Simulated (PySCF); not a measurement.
# Diboron dioxide (B₂O₂): geometry, NMR shifts, spin-spin couplings, electronic excitations and core binding energies

What NMR shifts, spin-spin couplings, electronic excitations and core binding energies should Diboron dioxide (B₂O₂) (`O=BB=O`) show?

Computed with PySCF 2.14.0, with density-fitted response routines of our own, on a single molecule in the gas phase. Atoms count from 0, in the outputs and in this text.

**Experimental background.**

NIST CCCBDB Release 22 (SRD 101), experimental dipoles reports, for the gas: dipole moment 0 D.

The runs below are set against these values where they give the same quantity.

## 1. Starting geometry

4 atoms, charge 0, multiplicity 1; geometry from: GFN2-xTB.

Bonds of the start (Å): O0–B1 1.19, B1–B2 1.62, B2–O3 1.19.

## 2. Optimising the geometry at PBE0-D3(BJ)/def2-SVP

Job settings and geometry (Å):

```
{"job": {"xc": "PBE0", "basis": "def2-SVP", "d3": "d3bj", "grid": 1, "kind": "geom"}, "charge": 0, "multiplicity": 1}
O     -1.973180    -0.031070    -0.502720
B     -0.796580    -0.009600    -0.339800
B      0.806770     0.015880    -0.117900
O      1.983460     0.034340     0.043060
```

The run is started by

```bash
> OMP_NUM_THREADS=1 python probes_run.py task.json out
```

One launch serves the whole session: the jobs run in the order shown.

What it wrote:

```text
step   0  E = -199.85271952  max force = 0.021639
step   1  E = -199.85364194  max force = 0.003088
step   2  E = -199.85364746  max force = 0.000183
optimisation converged
```

Wall time 3.4 s (1 thread, shared host).

The steps of the relaxation:

```csv
step,energy from step 0 (eV),largest force component (eV/Å)
0,0.0000,1.1127
1,-0.0251,0.1588
2,-0.0253,0.0094
```

Close pairs (by a distance rule), those that changed most:

```csv
bond,before (Å),after (Å),change (Å)
B1–B2,1.619,1.652,+0.033
B2–O3,1.188,1.199,+0.011
O0–B1,1.188,1.199,+0.011
```

The final coordinates are the input of the step that follows.

```csv
at the end point,value
point group (found at 0.08 Å tolerance),D∞h
"rotational constants (GHz, main isotopes)","3.456, 3.456"
dipole moment (D),0.00
```

## 3. Shielding tensors: PBE0/pcSseg-1

Job settings and geometry (Å):

```
{"job": {"kind": "nmr", "xc": "PBE0", "basis": "pcSseg-1"}, "charge": 0, "multiplicity": 1}
O     -2.000947    -0.034592    -0.503945
B     -0.813153    -0.011797    -0.341120
B      0.823291     0.017481    -0.116995
O      2.011279     0.038458     0.044700
```

Method: GIAO PBE0/pcSseg-1 NMR shielding, non-relativistic, gas phase.

What it wrote:

```text
coarse grid: 4344 points
cycle   1  E = -199.6746356393  dE =  5.629e-01  |g| = 1.136e+00  |ddm| = 2.033e+00
cycle   2  E = -197.9458955496  dE =  1.729e+00  |g| = 3.054e+00  |ddm| = 3.082e+00
cycle   3  E = -199.9433307850  dE = -1.997e+00  |g| = 7.066e-02  |ddm| = 2.519e+00
cycle   4  E = -199.9444208403  dE = -1.090e-03  |g| = 4.248e-02  |ddm| = 9.535e-02
cycle   5  E = -199.9448571477  dE = -4.363e-04  |g| = 9.112e-03  |ddm| = 2.863e-02
cycle   6  E = -199.9448724305  dE = -1.528e-05  |g| = 1.958e-03  |ddm| = 5.326e-03
cycle   7  E = -199.9448731634  dE = -7.328e-07  |g| = 2.083e-04  |ddm| = 1.521e-03
final grid: 44832 points
cycle   8  E = -199.9887291161  dE =  1.782e-05  |g| = 1.731e-02  |ddm| = 1.610e-02
cycle   9  E = -199.9884626318  dE =  2.665e-04  |g| = 4.113e-02  |ddm| = 3.090e-02
cycle  10  E = -199.9887849104  dE = -3.223e-04  |g| = 3.819e-04  |ddm| = 2.305e-02
cycle  11  E = -199.9887849478  dE = -3.734e-08  |g| = 1.436e-04  |ddm| = 3.432e-04
cycle  12  E = -199.9887849517  dE = -3.890e-09  |g| = 6.822e-05  |ddm| = 1.159e-04
cycle  13  E = -199.9887849525  dE = -8.331e-10  |g| = 1.663e-05  |ddm| = 4.248e-05
converged SCF energy = -199.9887849525

GIAO shielding tensors (ppm)
atom      isotropic    diamagn.    paramagn.     s11        s22        s33       span
  0 O      -15.144     394.424    -409.569   -228.017   -228.016    410.600    638.617
  1 B       88.672     205.193    -116.521     22.962     22.963    220.090    197.128
  2 B       88.671     205.191    -116.521     22.961     22.962    220.090    197.129
  3 O      -15.152     394.424    -409.576   -228.028   -228.027    410.600    638.628
```

Run time: 3.1 s. Hardware: 1 thread, shared host.

Shifts follow as δ = σ(reference) − σ, with reference shieldings (ppm) from runs at the same level and on the same kind of geometry: 17O H2O 334.6, 11B BF3·OEt2 100.7. The references are single molecules in the gas phase, so shifts against H2O, NH3, PH3, H3PO4 or CFCl3 are not on the usual liquid scales and can be off by tens of ppm. Atoms listed in one row are averaged.

```csv
atoms,environment,σ (ppm),δ (ppm)
"O0, O3",oxygen bonded to B,-15.1,349.7
"B1, B2","boron bonded to B, O",88.7,12.1
```

Charges from the same density, by scheme (e):

```csv
atoms,Mulliken,IAO,Hirshfeld,ESP fit
"O0, O3",-0.30,-0.34,-0.27,-0.42
"B1, B2",0.30,0.34,0.27,0.42
```

Mayer bond orders: O0–B1 2.42, B1–B2 0.98, B2–O3 2.42.

## 4. Spin-spin couplings: B3LYP/pcJ-1

Job settings and geometry (Å):

```
{"job": {"kind": "j", "xc": "B3LYP", "basis": "pcJ-1"}, "charge": 0, "multiplicity": 1}
O     -2.000947    -0.034592    -0.503945
B     -0.813153    -0.011797    -0.341120
B      0.823291     0.017481    -0.116995
O      2.011279     0.038458     0.044700
```

With the program's defaults for keys left out, this is: B3LYP/pcJ-1 indirect spin-spin coupling, non-relativistic, gas phase.

What it wrote:

```text
coarse grid: 4344 points
cycle   1  E = -199.9005054378  dE =  5.728e-01  |g| = 1.232e+00  |ddm| = 2.086e+00
cycle   2  E = -197.6237772277  dE =  2.277e+00  |g| = 3.455e+00  |ddm| = 3.476e+00
cycle   3  E = -200.2021812128  dE = -2.578e+00  |g| = 1.006e-01  |ddm| = 2.921e+00
cycle   4  E = -200.2043697172  dE = -2.189e-03  |g| = 5.983e-02  |ddm| = 1.332e-01
cycle   5  E = -200.2052550911  dE = -8.854e-04  |g| = 1.224e-02  |ddm| = 4.089e-02
cycle   6  E = -200.2052829655  dE = -2.787e-05  |g| = 2.798e-03  |ddm| = 6.095e-03
cycle   7  E = -200.2052844411  dE = -1.476e-06  |g| = 3.430e-04  |ddm| = 1.773e-03
final grid: 44832 points
cycle   8  E = -200.2537200650  dE = -1.060e-04  |g| = 8.866e-03  |ddm| = 1.030e-02
cycle   9  E = -200.2536537269  dE =  6.634e-05  |g| = 2.065e-02  |ddm| = 1.373e-02
cycle  10  E = -200.2537316153  dE = -7.789e-05  |g| = 1.338e-03  |ddm| = 1.147e-02
cycle  11  E = -200.2537319898  dE = -3.745e-07  |g| = 2.027e-04  |ddm| = 8.351e-04
cycle  12  E = -200.2537319974  dE = -7.570e-09  |g| = 1.082e-04  |ddm| = 1.561e-04
cycle  13  E = -200.2537319994  dE = -2.012e-09  |g| = 2.828e-05  |ddm| = 6.739e-05
cycle  14  E = -200.2537319996  dE = -1.448e-10  |g| = 6.679e-07  |ddm| = 1.830e-05
converged SCF energy = -200.2537319996

Indirect spin-spin couplings (Hz)
  i      j    bonds     total        FC       PSO       DSO        SD
  0 O    1 B    1    -26.452   -22.719     2.923     0.025    -6.681
  0 O    2 B    2     -3.907    -2.468    -1.214     0.056    -0.281
  0 O    3 O    3      5.765    -0.028     3.733    -0.028     2.089
  1 B    2 B    1    221.350   221.089    -0.392     0.311     0.342
  1 B    3 O    2     -3.907    -2.468    -1.214     0.056    -0.281
  2 B    3 O    1    -26.451   -22.718     2.923     0.025    -6.681
```

Wall time 4.9 s (1 thread, shared host).

A choice of the couplings up to four bonds, sorted by the number of bonds, with means over like pairs; isotopes 11B, 17O:

```csv
pair,bonds,J (Hz),Fermi contact (Hz)
B1–B2,1,221.3,221.1
O0–B1,1,-26.5,-22.7
O0–B2,2,-3.9,-2.5
O0–O3,3,5.8,0.0
```

Quadrupole couplings from the field gradients of the same density:

```csv
atom,isotope,eQq/h (MHz),η
O0,17O,4.380,0.00
O3,17O,4.380,0.00
B2,11B,-3.503,0.00
B1,11B,-3.503,0.00
```

## 5. Excited states and response: wB97X-D/def2-SVPD

Job settings and geometry (Å):

```
{"job": {"kind": "uv", "xc": "wB97X-D", "basis": "def2-SVPD", "ip": true}, "charge": 0, "multiplicity": 1}
O     -2.000947    -0.034592    -0.503945
B     -0.813153    -0.011797    -0.341120
B      0.823291     0.017481    -0.116995
O      2.011279     0.038458     0.044700
```

Method: TDDFT wB97X-D/def2-SVPD, vertical, gas phase, core orbitals frozen in the response.

What it wrote:

```text
coarse grid: 4344 points
cycle   1  E = -199.6587004040  dE =  5.936e-01  |g| = 1.194e+00  |ddm| = 3.081e+00
cycle   2  E = -198.8318251292  dE =  8.269e-01  |g| = 2.405e+00  |ddm| = 2.629e+00
cycle   3  E = -199.9854613692  dE = -1.154e+00  |g| = 5.594e-02  |ddm| = 1.700e+00
cycle   4  E = -199.9861770393  dE = -7.157e-04  |g| = 1.990e-02  |ddm| = 1.429e-01
cycle   5  E = -199.9862760106  dE = -9.897e-05  |g| = 2.984e-03  |ddm| = 4.957e-02
cycle   6  E = -199.9862789700  dE = -2.959e-06  |g| = 5.768e-04  |ddm| = 1.327e-02
final grid: 44832 points
cycle   7  E = -200.0248333639  dE = -4.501e-05  |g| = 3.312e-03  |ddm| = 5.581e-02
cycle   8  E = -200.0248335399  dE = -1.760e-07  |g| = 3.654e-03  |ddm| = 9.668e-03
cycle   9  E = -200.0248360422  dE = -2.502e-06  |g| = 1.026e-03  |ddm| = 2.986e-03
cycle  10  E = -200.0248362492  dE = -2.070e-07  |g| = 1.261e-04  |ddm| = 1.262e-03
cycle  11  E = -200.0248362534  dE = -4.199e-09  |g| = 1.366e-05  |ddm| = 3.411e-04
cycle  12  E = -200.0248362534  dE = -7.918e-11  |g| = 9.646e-06  |ddm| = 6.032e-05
converged SCF energy = -200.0248362534

Static polarisability (au): isotropic 29.554, principal 22.547 22.547 43.568

Singlet excitations
state   eV       nm        f      main configurations
  1   6.7048    184.9   0.00000   H->L+1 0.46, H-1->L 0.46
  2   6.8781    180.3   0.00000   H-1->L+1 0.36, H->L 0.36, H-1->L 0.13
  3   6.8781    180.3   0.00000   H-1->L 0.36, H->L+1 0.36, H->L 0.13
  4   7.2439    171.2   0.00000   H-2->L+1 0.45, H-3->L 0.45
  5   7.4536    166.3   0.00000   H-2->L 0.45, H-3->L+1 0.45
  6   7.4540    166.3   0.00000   H-3->L 0.45, H-2->L+1 0.45
  7   8.5710    144.7   0.00103   H-4->L+1 0.89, H-4->L 0.08
  8   8.5729    144.6   0.00104   H-4->L 0.89, H-4->L+1 0.08
  9   9.0040    137.7   0.00000   H-5->L 0.96
 10   9.0043    137.7   0.00000   H-5->L+1 0.96

Triplet excitations (Tamm-Dancoff, eV): 5.8214 6.2685 6.2685 6.2755
Vertical ionisation energy (delta-SCF) = 13.7179 eV
Vertical electron affinity (delta-SCF) = 0.2198 eV
```

Wall time 15 s (1 thread, shared host).

The orbitals next to the gap, with their largest atomic shares:

```csv
orbital,eV,atoms
HOMO−3,-13.63,"O3 35 %, O0 35 %, B2 15 %"
HOMO−2,-13.63,"O3 35 %, O0 35 %, B2 15 %"
HOMO−1,-13.00,"O0 38 %, O3 38 %, B1 12 %"
HOMO,-13.00,"O0 38 %, O3 38 %, B1 12 %"
LUMO,-0.65,"B2 33 %, B1 33 %, O3 17 %"
LUMO+1,-0.65,"B2 33 %, B1 33 %, O3 17 %"
LUMO+2,1.28,"B2 47 %, B1 47 %"
```

Further results of this job:

```csv
property,computed,measured
dipole moment (D),0.00,0.00
polarisability (Å³),4.38,–
HOMO–LUMO gap (eV),12.34,–
−ε(HOMO) (eV),13.00,–
```

Measured: gas; NIST CCCBDB Release 22 (SRD 101), experimental dipoles.

## 6. NMR shieldings: wB97X-D/pcSseg-2

Job settings and geometry (Å):

```
{"job": {"kind": "nmr", "xc": "wB97X-D", "basis": "pcSseg-2", "pop": false}, "charge": 0, "multiplicity": 1}
O     -2.000947    -0.034592    -0.503945
B     -0.813153    -0.011797    -0.341120
B      0.823291     0.017481    -0.116995
O      2.011279     0.038458     0.044700
```

Level: GIAO wB97X-D/pcSseg-2 NMR shielding, non-relativistic, gas phase.

What it wrote:

```text
coarse grid: 4344 points
cycle   1  E = -199.9053490881  dE =  6.260e-01  |g| = 1.269e+00  |ddm| = 1.576e+00
cycle   2  E = -199.0033380215  dE =  9.020e-01  |g| = 2.542e+00  |ddm| = 1.566e+00
cycle   3  E = -200.2485556470  dE = -1.245e+00  |g| = 5.929e-02  |ddm| = 1.069e+00
cycle   4  E = -200.2492660993  dE = -7.105e-04  |g| = 2.767e-02  |ddm| = 7.021e-02
cycle   5  E = -200.2494360389  dE = -1.699e-04  |g| = 4.194e-03  |ddm| = 2.215e-02
cycle   6  E = -200.2494408794  dE = -4.841e-06  |g| = 9.900e-04  |ddm| = 5.490e-03
final grid: 44832 points
cycle   7  E = -200.2449312545  dE = -7.945e-05  |g| = 2.927e-03  |ddm| = 4.721e-02
cycle   8  E = -200.2449319141  dE = -6.596e-07  |g| = 2.384e-03  |ddm| = 4.745e-03
cycle   9  E = -200.2449327217  dE = -8.076e-07  |g| = 1.316e-03  |ddm| = 1.259e-03
cycle  10  E = -200.2449330219  dE = -3.003e-07  |g| = 5.600e-05  |ddm| = 7.852e-04
cycle  11  E = -200.2449330238  dE = -1.829e-09  |g| = 1.397e-05  |ddm| = 1.262e-04
cycle  12  E = -200.2449330238  dE = -7.071e-11  |g| = 1.006e-05  |ddm| = 2.296e-05
converged SCF energy = -200.2449330238

GIAO shielding tensors (ppm)
atom      isotropic    diamagn.    paramagn.     s11        s22        s33       span
  0 O       -7.021     387.751    -394.773   -216.057   -215.957    410.949    627.006
  1 B       86.614     207.272    -120.658     20.015     20.033    219.795    199.780
  2 B       86.614     207.269    -120.655     20.014     20.032    219.795    199.781
  3 O       -7.021     387.757    -394.778   -216.056   -215.957    410.950    627.006
```

It took 8.1 s on 1 thread, shared host.

In short: δ O0 333.9, B1 13.3 ppm (means over like atoms).

## 7. Core-electron binding energies: SCAN, X2C

Job settings and geometry (Å):

```
{"job": {"kind": "xps"}, "charge": 0, "multiplicity": 1}
O     -2.000947    -0.034592    -0.503945
B     -0.813153    -0.011797    -0.341120
B      0.823291     0.017481    -0.116995
O      2.011279     0.038458     0.044700
```

Method: delta-SCF UKS SCAN, pcX-2 on the ionised atom, pcseg-1 elsewhere, spin-free X2C.

What it wrote:

```text
ground state, core basis on atom 0 (O), 87 functions
  cycle   1  E = -199.98965105  |g| = 1.20e+00
  cycle   2  E = -197.16452674  |g| = 3.64e+00
  cycle   3  E = -200.26847328  |g| = 1.50e-01
  cycle   4  E = -200.27208091  |g| = 1.28e-01
  cycle   5  E = -200.27396489  |g| = 9.60e-02
  cycle   6  E = -200.27590332  |g| = 8.15e-03
  cycle   7  E = -200.27591702  |g| = 1.04e-03
  cycle   8  E = -200.27591730  |g| = 2.34e-04
  E(ground) = -200.28140396 Eh
hole in O 1s of atom 0
  cycle   1  E = -179.63300896  |g| = 2.22e+00
  cycle   2  E = -178.57254773  |g| = 2.46e+00
  cycle   3  E = -179.92249237  |g| = 1.08e+00
  cycle   4  E = -180.09923416  |g| = 9.23e-01
  cycle   5  E = -180.44465643  |g| = 1.25e-01
  cycle   6  E = -180.45138085  |g| = 6.09e-02
  cycle   7  E = -180.45328185  |g| = 3.64e-03
  cycle   8  E = -180.45329214  |g| = 1.32e-03
  cycle   9  E = -180.45329236  |g| = 8.14e-04
  cycle  10  E = -180.45329327  |g| = 3.00e-04
  E(ion) = -180.45877838 Eh   <S^2> = 0.7684   hole on atom = 1.000   binding energy = 539.401 eV
ground state, core basis on atom 1 (B), 87 functions
  cycle   1  E = -200.24110380  |g| = 1.33e-01
  cycle   2  E = -200.21839597  |g| = 3.52e-01
  cycle   3  E = -200.24413846  |g| = 1.70e-02
  cycle   4  E = -200.24414845  |g| = 1.54e-02
  cycle   5  E = -200.24419669  |g| = 3.41e-03
  cycle   6  E = -200.24419883  |g| = 4.37e-04
  E(ground) = -200.25342134 Eh
hole in B 1s of atom 1
  cycle   1  E = -192.56226466  |g| = 1.15e+00
  cycle   2  E = -188.28848926  |g| = 2.68e+00
  cycle   3  E = -192.04232875  |g| = 1.38e+00
  cycle   4  E = -192.77866985  |g| = 6.01e-01
  cycle   5  E = -192.80703746  |g| = 5.64e-01
  cycle   6  E = -192.92569797  |g| = 9.43e-02
  cycle   7  E = -192.93013191  |g| = 3.89e-02
  cycle   8  E = -192.93112844  |g| = 1.06e-02
  cycle   9  E = -192.93127893  |g| = 6.12e-03
  cycle  10  E = -192.93137293  |g| = 1.93e-03
  cycle  11  E = -192.93137941  |g| = 6.96e-04
  cycle  12  E = -192.93137951  |g| = 1.59e-04
  E(ion) = -192.93882237 Eh   <S^2> = 0.8262   hole on atom = 1.000   binding energy = 199.040 eV
```

Run time: 4.2 s. Hardware: 1 thread, shared host.

The holes in one table. −ε is the ground-state orbital energy:

```csv
hole,stands for,environment,ΔSCF (eV),−ε (eV),⟨S²⟩
O1s on O0,"O0, O3",oxygen bonded to B,539.40,517.7,0.768
B1s on B1,"B1, B2","boron bonded to B, O",199.04,182.1,0.826
```

Each hole run stands for the others of its class of like atoms.

## 8. Side by side: NMR shifts

Shifts (ppm), means over like atoms, with basis size and wall time:

```csv
run,O0,B1,functions,time
PBE0/pcSseg-1,349.7,12.1,68,3.1 s
wB97X-D/pcSseg-2,333.9,13.3,144,8.1 s
```

## 9. Summary of results

| quantity | value |
| --- | --- |
| point group | D∞h |
| rotational constants (main isotopes) | 3.46, 3.46 GHz |
| 17O shifts against H2O (PBE0/pcSseg-1, means over atoms taken as alike) | 349.7 ppm |
| 11B shifts against BF3·OEt2 (PBE0/pcSseg-1, means over atoms taken as alike) | 12.1 ppm |
| largest coupling of the table (B3LYP/pcJ-1) | 1J(B,B) B1–B2, 221.3 Hz |
| lowest singlet (wB97X-D/def2-SVPD) | 6.70 eV (185 nm), f = 0.000 |
| brightest single state of those computed | state 8, 8.57 eV, f = 0.001 |
| lowest triplet | 5.82 eV |
| vertical electron affinity (ΔSCF) | 0.22 eV |
| O1s binding energies, SCAN/pcX-2 | O0 539.40 eV |
| B1s binding energies, SCAN/pcX-2 | B1 199.04 eV |
| range of the shift of O0 | 333.9 to 349.7 ppm |

In words: Over 2 steps the energy fell by 0.025 eV; of the close pairs, B1–B2 changed most, 1.619 to 1.652 Å. No frequency check was run at this level, so the end point may be a saddle. At PBE0/pcSseg-1: Shielding is most anisotropic at O0, O3 (span 639 ppm, paramagnetic term -410 ppm). In the run at B3LYP/pcJ-1, the largest coupling of the table is B1–B2, 221.3 Hz, of which the Fermi-contact term gives 221.1 Hz. The lowest singlet, at 6.70 eV, is HOMO→LUMO+1 0.46, HOMO−1→LUMO 0.46 and is dark; of the 10 states computed, the strongest absorption comes from states 7 to 8 together at 8.57 eV. The lowest triplet lies 0.88 eV below the lowest singlet (triplets in Tamm-Dancoff, singlets in full TDDFT). The dipole moment, 0.00 D, compares with 0.00 D measured. Across the 2 runs the shift of O0 (with its like atoms) moves most, between 333.9 (wB97X-D/pcSseg-2) and 349.7 ppm (PBE0/pcSseg-1). Part of that comes from the computed reference.
